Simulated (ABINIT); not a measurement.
# HfMoC2 (P4/mmm) in ABINIT: reference runs, part 2 of 2

ABINIT 10.8.3 (patched build).

## (3) Single point, PBE

The input, run.py:

```python
import json, os
import numpy as np
from ase.units import GPa
from ase.calculators.abinit import Abinit, AbinitProfile
from ase import Atoms

atoms = Atoms(['Hf', 'Mo', 'C', 'C'],
              cell=[[3.191423, 0.0, 0.0], [0.0, 3.191423, 0.0], [0.0, 0.0, 4.485164]],
              scaled_positions=[[0.0, 0.0, 0.0], [0.5, 0.5, 0.5], [0.5, 0.5, 0.0], [0.0, 0.0, 0.5]],
              pbc=True)

profile = AbinitProfile(command='abinit', pp_paths=[os.path.abspath('pseudos')])
params = dict(
    pps='pawxml', xc='PBE',
    ecut=517.0163,
    pawecutdg=1034.0327,
    pawxcdev=0,
    kptopt=1,
    ngkpt=[8, 8, 6],
    nshiftk=1,
    shiftk=[0.0, 0.0, 0.0],
    ixc=11,
    nband=21,
    occopt=3,
    tsmear=0.05,
    nstep=100,
    tolvrs=1e-09,
    prtwf=0,
    prtden=0,
)

atoms.calc = Abinit(profile=profile, directory='run', **params)
energy = atoms.get_potential_energy()
forces = atoms.get_forces()
stress = atoms.get_stress()
print(f'energy {energy:.6f} eV')
print('forces (eV/A)')
print(np.round(forces, 5))
print('stress (GPa, Voigt, tension positive)', np.round(stress / GPa, 4))
json.dump(dict(energy=energy, forces=forces.tolist(), stress=stress.tolist(), cell=atoms.cell.tolist(), frac=atoms.get_scaled_positions(wrap=False).tolist()), open('results.json', 'w'))
```

Potentials or basis: JTH PAW PBE v2.0.

Launch:

```bash
$ python run.py
```

Standard output:

```text
energy -3549.117647 eV
forces (eV/A)
[[-0. -0. -0.]
 [-0. -0. -0.]
 [-0. -0. -0.]
 [-0. -0. -0.]]
stress (GPa, Voigt, tension positive) [-0.2674 -0.2674  4.0185  0.      0.      0.    ]
```

abinit.in:

```text
ecut 517.0163 eV
ixc 11
kptopt 1
natom 4
nband 21
ngkpt
8 8 6
nshiftk 1
nsppol 1
nstep 100
occopt 3
pawecutdg 1034.0327 eV
pawxcdev 0
prtden 0
prtwf 0
shiftk
0.0 0.0 0.0
tolvrs 1e-09
tsmear 0.05 eV
#Definition of the unit cell
acell
1.00000000000000 1.00000000000000 1.00000000000000 Angstrom
rprim
3.19142300000000 0.00000000000000 0.00000000000000
0.00000000000000 3.19142300000000 0.00000000000000
0.00000000000000 0.00000000000000 4.48516400000000
chkprim 0 # Allow non-primitive cells
#Definition of the atom types
ntypat 3
znucl 6 42 72
#Enumerate different atomic species
typat
 3 2 1 1
pseudos "./pseudos/C.GGA_PBE-JTH.xml,
./pseudos/Mo.GGA_PBE-JTH.xml,
./pseudos/Hf.GGA_PBE-JTH.xml"
#Definition of the atoms
xcart
0.00000000000000 0.00000000000000 0.00000000000000
3.01545771084843 3.01545771084843 4.23786579473163
3.01545771084843 3.01545771084843 0.00000000000000
0.00000000000000 0.00000000000000 4.23786579473163
chkexit 1 # abinit.exit file in the running directory terminates after the current SCF
```

abinit.abo:

```text
.Version 10.8.3 of ABINIT
 Symmetries : space group P4/m m m (#123); Bravais tP (primitive tetrag.)
================================================================================
 Values of the parameters that define the memory need of the present run
     intxc =       0    ionmov =       0      iscf =      17    lmnmax =      18
[... 312 lines left out ...]
                       1.5957115000E+00  1.5957115000E+00  0.0000000000E+00
                       0.0000000000E+00  0.0000000000E+00  2.2425820000E+00
             xred      0.0000000000E+00  0.0000000000E+00  0.0000000000E+00
                       5.0000000000E-01  5.0000000000E-01  5.0000000000E-01
                       5.0000000000E-01  5.0000000000E-01  0.0000000000E+00
                       0.0000000000E+00  0.0000000000E+00  5.0000000000E-01
 Calculation completed.
```

Results:

| Quantity | Value |
| --- | --- |
| Free energy | -3549.1177 eV |
| Pressure | -1.2 GPa |
| Band gap on the k mesh | none (metal or under the smearing width) |
| Valence electrons inside the program's atomic spheres | Hf 9.75; Mo 11.18; C 2.44, 2.41 |

Levels at points of the mesh, in eV from the Fermi level:
```csv
k point,band 13,band 14,band 15,band 16,band 17,band 18,band 19,band 20,band 21
"(0.00, 0.00, 0.00)",-1.35,-1.35,-1.22,-1.22,-0.39,-0.37,0.07,0.09,0.10
"(0.50, 0.00, 0.00)",-4.87,-4.26,-3.78,-3.69,-0.41,0.96,2.20,3.14,3.31
"(0.50, 0.50, 0.00)",-3.85,-3.85,-1.27,-1.06,-1.06,-0.96,1.09,1.40,2.49
"(0.00, 0.00, 0.50)",-3.49,-2.20,-2.20,-1.73,-1.73,-1.39,-0.28,2.09,2.09
"(0.50, 0.00, 0.50)",-5.17,-5.14,-4.35,-4.25,1.02,1.07,1.76,4.56,5.36
"(0.50, 0.50, 0.50)",-4.31,-4.20,-4.20,-4.19,1.09,1.09,1.41,3.13,3.13
```

The run has no spin-orbit coupling, so splittings on Hf are missing.

## (4) Single point, PBE (atoms moved at random, drawn with an rms of 0.05 Å)

The input, run.abi:

```
# Pseudopotentials
pp_dirpath "./"
pseudos "Hf.GGA_PBE-JTH.xml, Mo.GGA_PBE-JTH.xml, C.GGA_PBE-JTH.xml"

# Structure
acell 3.191423 3.191423 4.485164 Angstrom
rprim
     1.0000000000     0.0000000000     0.0000000000
     0.0000000000     1.0000000000     0.0000000000
     0.0000000000     0.0000000000     1.0000000000
ntypat 3
znucl 72 42 6
natom 4
typat 1 2 3 3
xcart
    -0.0278419743     0.0038137505    -0.0421470861
     1.6183099663     1.5907296887     2.2671651839
     1.5645185316     1.5230970525     0.0454347113
     0.0361971197    -0.0202048990     2.2248162654 Angstrom
chkprim 0
chksymtnons 0
tolsym 1.0e-6

# Plane-wave basis
ecut 19.0
pawecutdg 38.0
pawxcdev 0

# k points
kptopt 1
ngkpt 8 8 6
nshiftk 1
shiftk 0.0 0.0 0.0

# Exchange and correlation
ixc 11

# Bands and occupations
nband 21
occopt 3
tsmear 0.00183747

# SCF cycle
nstep 100
tolvrs 1.0e-9

# Output
iomode 3
prtwf 0
prtden 0
prteig 0
prtebands 0
```

Potentials or basis: JTH PAW PBE v2.0.

Launch:

```bash
$ abinit run.abi > log 2>&1
```

run.abo:

```text
.Version 10.8.3 of ABINIT
 Symmetries : space group P1 (#  1); Bravais aP (primitive triclinic)
================================================================================
 Values of the parameters that define the memory need of the present run
     intxc =       0    ionmov =       0      iscf =      17    lmnmax =      18
     lnmax =       6     mgfft =      36  mpssoang =       3    mqgrid =    3001
     natom =       4  nloc_mem =       2    nspden =       1   nspinor =       1
    nsppol =       1      nsym =       1    n1xccc =       1    ntypat =       3
    occopt =       3   xclevel =       2
       mpw =        1240          nfft =       20736          nkpt =         196
 PAW method is used; the additional fine FFT grid is defined by:
   mgfftf=        48    nfftf =     62208
================================================================================
================================================================================

[... 286 lines left out ...]
================================================================================

 -outvars: echo values of variables after computation  --------
            acell      6.0309154219E+00  6.0309154219E+00  8.4757315898E+00 Bohr
           etotal     -1.3042421837E+02
            fcart      5.4779996732E-03 -1.6255073067E-02  1.8402786967E-02
                      -6.0079498232E-03 -2.9285202897E-03 -1.0876065397E-02
                       5.1709920877E-03  1.9774370961E-02 -1.0044110806E-02
                      -4.6410419377E-03 -5.9077760424E-04  2.5173892365E-03
           strten     -2.6115398118E-05 -2.4770012927E-05  1.0904319933E-04
                      -3.0428943920E-06 -5.0047912805E-06 -9.0054225317E-07
           xangst     -2.7841974300E-02  3.8137505000E-03 -4.2147086100E-02
                       1.6183099663E+00  1.5907296887E+00  2.2671651839E+00
                       1.5645185316E+00  1.5230970525E+00  4.5434711300E-02
                       3.6197119700E-02 -2.0204899000E-02  2.2248162654E+00
             xred     -8.7240000150E-03  1.1950000047E-03 -9.3969999982E-03
                       5.0708100001E-01  4.9843900000E-01  5.0548100000E-01
                       4.9022600000E-01  4.7724700001E-01  1.0129999996E-02
                       1.1342000011E-02 -6.3309999959E-03  4.9603900000E-01
 Calculation completed.
```

Results:

- Free energy: -3549.0238 eV
- Pressure: -0.6 GPa
- Largest force: 1.294 eV/Å
- Band gap on the k mesh: none (metal or under the smearing width)
- Valence electrons inside the program's atomic spheres: Hf 9.75; Mo 11.18; C 2.45, 2.41

Forces on the atoms (eV/Å):
```
Hf   0.282 -0.836  0.946
Mo  -0.309 -0.151 -0.559
C    0.266  1.017 -0.516
C   -0.239 -0.030  0.129
```

Spin-orbit coupling is left out, which matters for the levels of Hf.
